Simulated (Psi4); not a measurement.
# Br2 (bromine), step by step, part 1 of 2

Wanted: a structure relaxation (singlet Br2, r2SCAN/STO-3G), then the energy (doublet [Br2]+, U-r2SCAN/STO-3G), then a structure relaxation (doublet [Br2]+, U-r2SCAN/STO-3G), then a single-point energy (singlet Br2, r2SCAN/STO-3G) of Br2. 

The calculation is run with Psi4 1.11.

**Measured values to compare with.**

From Huber and Herzberg, Constants of Diatomic Molecules, for the gas: bond length 2.28105 Å.

How close the calculation comes is told below.

### Step 1. Starting point

Br2 has 2 atoms, charge 0, and is taken as a singlet. SMILES: `BrBr`. Geometry: relaxed at PBE0-D4/def2-TZVP. The run starts from this shape.

Bond lengths: Br1–Br2 2.281 Å.

### Step 2. A geometry optimisation at r2SCAN/STO-3G (density fitting with def2-universal-jkfit) (run 1)

input.in reads:

```
memory 1600 MB

molecule mol {
  0 1
  Br     0.972980    -0.325390     0.498520
  Br    -0.972980     0.325390    -0.498520
}

set basis STO-3G
set reference rks
set df_basis_scf def2-universal-jkfit

e = optimize('r2scan')
```

Command:

```bash
$ psi4 input.in input.out -n 1
```

input.out:

```text
Psi4 1.11 release

gradient() will perform analytic gradient computation.

   => Loading Basis Set <=

    Name: STO-3G
    Role: ORBITAL
    Keyword: BASIS

         ---------------------------------------------------------
                                   SCF
                              RKS Reference
                        1 Threads,   1525 MiB Core
         ---------------------------------------------------------

  ==> Geometry <==

    Molecular point group: d2h
    Full point group: D_inf_h

    Geometry (in Angstrom), charge = 0, multiplicity = 1:

       Center              X                  Y                   Z               Mass
    ------------   -----------------  -----------------  -----------------  -----------------
         BR           1.140653726115     0.000000000000     0.000000000000    78.918337600000
         BR          -1.140653726115    -0.000000000000     0.000000000000    78.918337600000

  Running in d2h symmetry.

  Rotational constants: A = ************  B =      0.08209  C =      0.08209 [cm^-1]
  Rotational constants: A = ************  B =   2460.94342  C =   2460.94342 [MHz]
  Nuclear repulsion =  284.153756845485873

  Charge       = 0
  Multiplicity = 1
  Electrons    = 70
  Nalpha       = 35
  Nbeta        = 35

  ==> Algorithm <==

  SCF Algorithm Type is DF.
  DIIS enabled.
  MOM disabled.
  Fractional occupation disabled.
  Guess Type is SAD.
  Energy threshold   = 1.00e-08
  Density threshold  = 1.00e-08
  Integral threshold = 1.00e-12

  ==> Primary Basis <==

  Basis Set: STO-3G
    Blend: STO-3G
    Number of shells: 16
    Number of basis functions: 36
    Number of Cartesian functions: 38
    Spherical Harmonics?: true
    Max angular momentum: 2

  ==> DFT Potential <==

   => LibXC <=

    Version 7.1.2

   => Composite Functional: R2SCAN <=

    r2SCAN Meta-GGA XC Functional  (0.1021/acs.jpclett.0c02405)

    Deriv               =              1
    GGA                 =           TRUE
    Meta                =           TRUE

    Exchange Hybrid     =          FALSE
    MP2 Hybrid          =          FALSE

   => Exchange Functionals <=

    1.0000   XC_MGGA_X_R2SCAN

   => Correlation Functionals <=

    1.0000   XC_MGGA_C_R2SCAN

   => LibXC Density Thresholds  <==

    XC_MGGA_C_R2SCAN:  1.00E-15
    XC_MGGA_X_R2SCAN:  1.00E-11

   => Molecular Quadrature <=

    Radial Scheme          =       TREUTLER
    Pruning Scheme         =           NONE
    Nuclear Scheme         =       TREUTLER

    Blocking Scheme        =         OCTREE
    BS radius alpha        =              1
    Pruning alpha          =              1
    Radial Points          =             75
    Spherical Points       =            302
    Total Points           =          37162
    Total Blocks           =            352
    Max Points             =            253
    Max Functions          =             31
    Weights Tolerance      =       1.00E-15

   => Loading Basis Set <=

    Name: DEF2-UNIVERSAL-JKFIT
    Role: JKFIT
    Keyword: DF_BASIS_SCF

  ==> Integral Setup <==

  DFHelper Memory: AOs need 0.007 GiB; user supplied 1.061 GiB.
  SCF_SUBTYPE=INCORE selected. In-core MEM_DF algorithm will be used.
  Using in-core AOs.

  ==> MemDFJK: Density-Fitted J/K Matrices <==

    J tasked:                   Yes
    K tasked:                    No
    wK tasked:                   No
    Memory [MiB]:              1085
    Algorithm:                 Core
    Schwarz Cutoff:           1E-12
    Mask sparsity (%):      17.7469
    Fitting Condition:        1E-10

   => Auxiliary Basis Set <=

  Basis Set: DEF2-UNIVERSAL-JKFIT
    Blend: DEF2-UNIVERSAL-JKFIT
    Number of shells: 120
    Number of basis functions: 532
    Number of Cartesian functions: 742
    Spherical Harmonics?: true
    Max angular momentum: 5

  Cached 100.0% of DFT collocation blocks in 0.057 [GiB].

  Minimum eigenvalue in the overlap matrix is 4.4897247588E-01.
  Reciprocal condition number of the overlap matrix is 2.8171187039E-01.
    Using symmetric orthogonalization.

  ==> Pre-Iterations <==

  SCF Guess: Superposition of Atomic Densities via on-the-fly atomic UHF (no occupation information).

   -------------------------
    Irrep   Nso     Nmo
   -------------------------
     Ag         9       9
     B1g        4       4
     B2g        4       4
     B3g        1       1
     Au         1       1
     B1u        4       4
     B2u        4       4
     B3u        9       9
   -------------------------
    Total      36      36
   -------------------------

  ==> Iterations <==

                           Total Energy        Delta E     RMS |[F,P]|

   @DF-RKS iter SAD: -5090.38144445650414   -5.09038e+03   0.00000e+00
   @DF-RKS iter   1: -5092.18124335539505   -1.79980e+00   7.71852e-03 ADIIS/DIIS
   @DF-RKS iter   2: -5092.18424366079944   -3.00031e-03   5.40003e-04 ADIIS/DIIS
   @DF-RKS iter   3: -5092.18432980399393   -8.61432e-05   1.58082e-04 ADIIS/DIIS
   @DF-RKS iter   4: -5092.18433804460437   -8.24061e-06   5.45773e-08 DIIS
   @DF-RKS iter   5: -5092.18433804460710   -2.72848e-12   1.09624e-10 DIIS
  Energy and wave function converged.

  ==> Post-Iterations <==

   Electrons on quadrature grid:
      Ntotal   =   70.0000176104 ; deviation = 1.761e-05

    Orbital Energies [Eh]
    ---------------------

    Doubly Occupied:

       1B3u -476.653121     1Ag  -476.653112     2B3u  -60.195555
       2Ag   -60.194178     3B3u  -55.355776     3Ag   -55.355736
       1B1g  -55.349577     1B2g  -55.349577     1B2u  -55.349566
[... 8 lines of this table left out ...]
       4B2g   -0.149854     4B1g   -0.149854

    Virtual:

       9B3u   -0.024726

[... 6 lines left out ...]
  @DF-RKS Final Energy: -5092.18433804460710
[... 4 lines left out ...]
    One-Electron Energy =               -7689.4635239301887850
[... 1 line left out ...]
    DFT Exchange-Correlation Energy =    -184.0969657678860756
[... 1 line left out ...]
    VV10 Nonlocal Energy =                  0.0000000000000000
[... 15 lines left out ...]
 Dipole X            :          0.0000000            0.0000000            0.0000000
[... 1 line left out ...]
 Dipole Z            :          0.0000000            0.0000000            0.0000000
[... 104 lines left out ...]
	                                 ==> Convergence Check <==
[... 6 lines left out ...]
	   Step    Total Energy     Delta E     Max Force     RMS Force      Max Disp      RMS Disp   ~
[... 73 lines left out ...]
    Weights Tolerance      =       1.00E-15
[... 59 lines left out ...]
   @DF-RKS iter   0: -5092.17048557817452   -5.09217e+03   1.12308e-02
[... 1 line left out ...]
   @DF-RKS iter   2: -5092.18502985404211   -1.69922e-04   2.68308e-04 ADIIS/DIIS
[... 1 line left out ...]
   @DF-RKS iter   4: -5092.18505415566869   -1.81899e-12   2.95673e-10 DIIS
[... 7 lines left out ...]
    Final Occupation by Irrep:
[... 9 lines left out ...]
    Nuclear Repulsion Energy =            273.6090683083830868
[... 1 line left out ...]
    Two-Electron Energy =                2486.9926898959984101
[... 1 line left out ...]
    Empirical Dispersion Energy =           0.0000000000000000
[... 1 line left out ...]
    Total Energy =                      -5092.1850541556686949
[... 15 lines left out ...]
 Dipole Y            :          0.0000000            0.0000000            0.0000000
[... 40 lines left out ...]
    Weights Tolerance      =       1.00E-15
[... 35 lines left out ...]
	Measures of convergence in internal coordinates in au.
[... 6 lines left out ...]
	  Convergence Criteria     1.00e-06 *    3.00e-04 *             o    1.20e-03 *             o
[... 80 lines left out ...]
                           Total Energy        Delta E     RMS |[F,P]|
[... 2 lines left out ...]
   @DF-RKS iter   1: -5092.18543058146042    5.17508e-03   2.15152e-04 ADIIS/DIIS
[... 1 line left out ...]
   @DF-RKS iter   3: -5092.18544607276090   -1.88363e-06   4.10311e-08 DIIS
[... 1 line left out ...]
  Energy and wave function converged.
[... 12 lines left out ...]
  @DF-RKS Final Energy: -5092.18544607276363
[... 4 lines left out ...]
    One-Electron Energy =               -7674.3709738438374188
[... 1 line left out ...]
    DFT Exchange-Correlation Energy =    -184.0865805835834976
[... 1 line left out ...]
    VV10 Nonlocal Energy =                  0.0000000000000000
[... 15 lines left out ...]
 Dipole X            :          0.0000000            0.0000000            0.0000000
[... 1 line left out ...]
 Dipole Z            :          0.0000000            0.0000000            0.0000000
[... 73 lines left out ...]
	                                 ==> Convergence Check <==
[... 6 lines left out ...]
	   Step    Total Energy     Delta E     Max Force     RMS Force      Max Disp      RMS Disp
[... 62 lines left out ...]
    Weights Tolerance      =       1.00E-15
[... 1 line left out ...]
   => Auxiliary Basis Set <=

  Basis Set: DEF2-UNIVERSAL-JKFIT
    Blend: DEF2-UNIVERSAL-JKFIT
    Number of shells: 120
    Number of basis functions: 532
    Number of Cartesian functions: 742
    Spherical Harmonics?: true
    Max angular momentum: 5

  Cached 100.0% of DFT collocation blocks in 0.057 [GiB].

  Minimum eigenvalue in the overlap matrix is 4.5019037858E-01.
  Reciprocal condition number of the overlap matrix is 2.8311459638E-01.
    Using symmetric orthogonalization.

  ==> Iterations <==

                           Total Energy        Delta E     RMS |[F,P]|

   @DF-RKS iter   0: -5092.18608103491897   -5.09219e+03   3.74964e-04
   @DF-RKS iter   1: -5092.18546498613614    6.16049e-04   2.65546e-05 DIIS
   @DF-RKS iter   2: -5092.18546519323809   -2.07102e-07   9.23087e-06 DIIS
   @DF-RKS iter   3: -5092.18546522177712   -2.85390e-08   5.08657e-09 DIIS
   @DF-RKS iter   4: -5092.18546522177712    0.00000e+00   3.79651e-12 DIIS
  Energy and wave function converged.

  ==> Post-Iterations <==

   Electrons on quadrature grid:
      Ntotal   =   70.0000139066 ; deviation = 1.391e-05

    Orbital Energies [Eh]
    ---------------------

    Doubly Occupied:

       1B3u -476.649910     1Ag  -476.649901     2B3u  -60.192313
       2Ag   -60.191019     3B3u  -55.352599     3Ag   -55.352560
       1B1g  -55.346423     1B2g  -55.346423     1B2u  -55.346413
[... 8 lines of this table left out ...]
       4B1g   -0.152399     4B2g   -0.152399

    Virtual:

       9B3u   -0.041335

    Final Occupation by Irrep:
             Ag   B1g   B2g   B3g    Au   B1u   B2u   B3u
    DOCC [     9,    4,    4,    1,    1,    4,    4,    8 ]
    NA   [     9,    4,    4,    1,    1,    4,    4,    8 ]
    NB   [     9,    4,    4,    1,    1,    4,    4,    8 ]

  @DF-RKS Final Energy: -5092.18546522177712

   => Energetics <=

    Nuclear Repulsion Energy =            276.8443852181160310
    One-Electron Energy =               -7675.0785169726750610
    Two-Electron Energy =                2490.1357134923159720
    DFT Exchange-Correlation Energy =    -184.0870469595334669
    Empirical Dispersion Energy =           0.0000000000000000
    VV10 Nonlocal Energy =                  0.0000000000000000
    Total Energy =                      -5092.1854652217771218

Computation Completed

Properties will be evaluated at   0.000000,   0.000000,   0.000000 [a0]

Properties computed using the SCF density matrix

 Multipole Moments:

 ------------------------------------------------------------------------------------
     Multipole            Electronic (a.u.)      Nuclear  (a.u.)        Total (a.u.)
 ------------------------------------------------------------------------------------

 L = 1.  Multiply by 2.5417464519 to convert [e a0] to [Debye]
 Dipole X            :          0.0000000            0.0000000            0.0000000
 Dipole Y            :          0.0000000            0.0000000            0.0000000
 Dipole Z            :          0.0000000            0.0000000            0.0000000
 Magnitude           :                                                    0.0000000

 ------------------------------------------------------------------------------------

	total time  =          0 seconds =       0.00 minutes

         ------------------------------------------------------------
                                   SCF GRAD
         ------------------------------------------------------------

  ==> Geometry <==

    Molecular point group: d2h
    Full point group: D_inf_h

    Geometry (in Angstrom), charge = 0, multiplicity = 1:

       Center              X                  Y                   Z               Mass
    ------------   -----------------  -----------------  -----------------  -----------------
         BR           1.170769785633     0.000000000000     0.000000000000    78.918337600000
         BR          -1.170769785633    -0.000000000000     0.000000000000    78.918337600000

  Nuclear repulsion =  276.844385218116031

   => Molecular Quadrature <=

    Radial Scheme          =       TREUTLER
    Pruning Scheme         =           NONE
    Nuclear Scheme         =       TREUTLER

    Blocking Scheme        =         OCTREE
    BS radius alpha        =              1
    Pruning alpha          =              1
    Radial Points          =             75
    Spherical Points       =            302
    Total Points           =          37188
    Total Blocks           =            354
    Max Points             =            253
    Max Functions          =             31
    Weights Tolerance      =       1.00E-15

  -Total Gradient:
     Atom            X                  Y                   Z
    ------   -----------------  -----------------  -----------------
       1        0.000162298364     0.000000000000     0.000000000000
       2       -0.000162298364    -0.000000000000     0.000000000000

	total time  =          1 seconds =       0.02 minutes

    			-----------------------------------------

    			 OPTKING 3.0: for geometry optimizations

    			        with contributions from

    			-----------------------------------------

	                            ===> Fragment 1 <==

	 Z (Atomic Numbers)          Masses                          Geom
	      35.000000            78.918338          2.21243425  0.00000000  0.00000000
	      35.000000            78.918338         -2.21243425 -0.00000000  0.00000000

	 - Coordinate -           - BOHR/RAD -       - ANG/DEG -
	 R(1,2)           =         4.424869           2.341540

	        --- Internal Coordinate Step in ANG or DEG, aJ/ANG or AJ/DEG ---
	-------------------------------------------------------------------------------
	           Coordinate      Previous         Force          Change          New
	           ----------      --------        ------          ------        ------
	               R(1,2)       2.34154       -0.00134       -0.00037       2.34117
	-------------------------------------------------------------------------------

	                                 ==> Convergence Check <==

	Measures of convergence in internal coordinates in au.

	Criteria marked as inactive (o), active & met (*), and active & unmet ( ).

	----------------------------------------------------------------------------------------------
	   Step    Total Energy     Delta E     Max Force     RMS Force      Max Disp      RMS Disp
	----------------------------------------------------------------------------------------------
	  Convergence Criteria     1.00e-06 *    3.00e-04 *             o    1.20e-03 *             o
	----------------------------------------------------------------------------------------------
	     4   -5092.18546522   -1.91e-05      1.62e-04 *    1.62e-04 o    6.99e-04 *    6.99e-04 o  ~
	----------------------------------------------------------------------------------------------

Next Geometry in Ang
	Fragment 1 (Ang)

	   Br   1.1705847487   0.0000000000   0.0000000000
	   Br  -1.1705847487  -0.0000000000   0.0000000000

    Final optimized geometry and variables:
    Molecular point group: d2h
    Full point group: D_inf_h

    Geometry (in Angstrom), charge = 0, multiplicity = 1:

    BR           1.170769785633     0.000000000000     0.000000000000
    BR          -1.170769785633    -0.000000000000     0.000000000000

    Psi4 run time: 0:00:04.44

[set-up sections that repeat, and orbital energies of the middle runs, are left out above]
```

On the terminal:

```text
Optimizer: Optimization complete!
```

It took 5.4 s on 1 thread of Intel Xeon 6975P-C (Granite Rapids), shared host; peak memory 0.29 GiB.

Step by step:

```tsv
step	energy from the first frame kept (eV)	largest force (eV/Å)
0	0.0000	1.3500
1	-0.0195	0.5274
2	-0.0302	0.0682
3	-0.0307	0.0083
```

After the run. Bond lengths: Br1–Br2 2.342 Å.

### Step 3. The doublet cation: the energy at U-r2SCAN/STO-3G (density fitting with def2-universal-jkfit) (run 2)

calc.inp reads:

```
memory 1.6 GB

molecule m {
  1 2
  Br     0.998669    -0.333981     0.511682
  Br    -0.998669     0.333981    -0.511682
}

set {
  basis STO-3G
  reference uks
  df_basis_scf def2-universal-jkfit
}

e = energy("r2scan")
```

Command:

```bash
$ psi4 -i calc.inp -o calc.out -n 1
```

calc.out, shortened:

```text
[...]
  Running in d2h symmetry.
[...]
  Nuclear repulsion =  276.844419745759467
[...]
  Multiplicity = 2
[...]
  Nalpha       = 35
  Nbeta        = 34
[...]
    Number of basis functions: 36
[...]
   @DF-UKS iter   1: -5091.86997948000226   -1.52430e+00   8.66334e-03 DIIS/ADIIS
[...]
   @DF-UKS iter   5: -5091.87628273315386   -8.05812e-10   2.05290e-08 DIIS
[...]
   @S^2 Observed:                7.501059654E-01
[...]
  @DF-UKS Final Energy: -5091.87628273315386
   => Energetics <=
    Nuclear Repulsion Energy =            276.8444197457594669
    One-Electron Energy =               -7647.9170144083745981
    Two-Electron Energy =                2462.7052291327308922
    DFT Exchange-Correlation Energy =    -183.5089172032697888
    Empirical Dispersion Energy =           0.0000000000000000
    VV10 Nonlocal Energy =                  0.0000000000000000
    Total Energy =                      -5091.8762827331538574
  UHF NO Occupations:
  HONO-2 :    9 Ag 2.0000000
  HONO-1 :    8B3u 1.9999470
[...]
 Multipole Moments:
 ------------------------------------------------------------------------------------
     Multipole            Electronic (a.u.)      Nuclear  (a.u.)        Total (a.u.)
 ------------------------------------------------------------------------------------
 L = 1.  Multiply by 2.5417464519 to convert [e a0] to [Debye]
 Dipole X            :          0.0000000            0.0000000            0.0000000
 Dipole Y            :          0.0000000            0.0000000            0.0000000
 Dipole Z            :          0.0000000            0.0000000            0.0000000
 Magnitude           :                                                    0.0000000
[...]
```

It took 2 s on 1 thread of Intel Xeon 6975P-C (Granite Rapids), shared host; peak memory 0.27 GiB.

(Continued in part 2 of 2.)
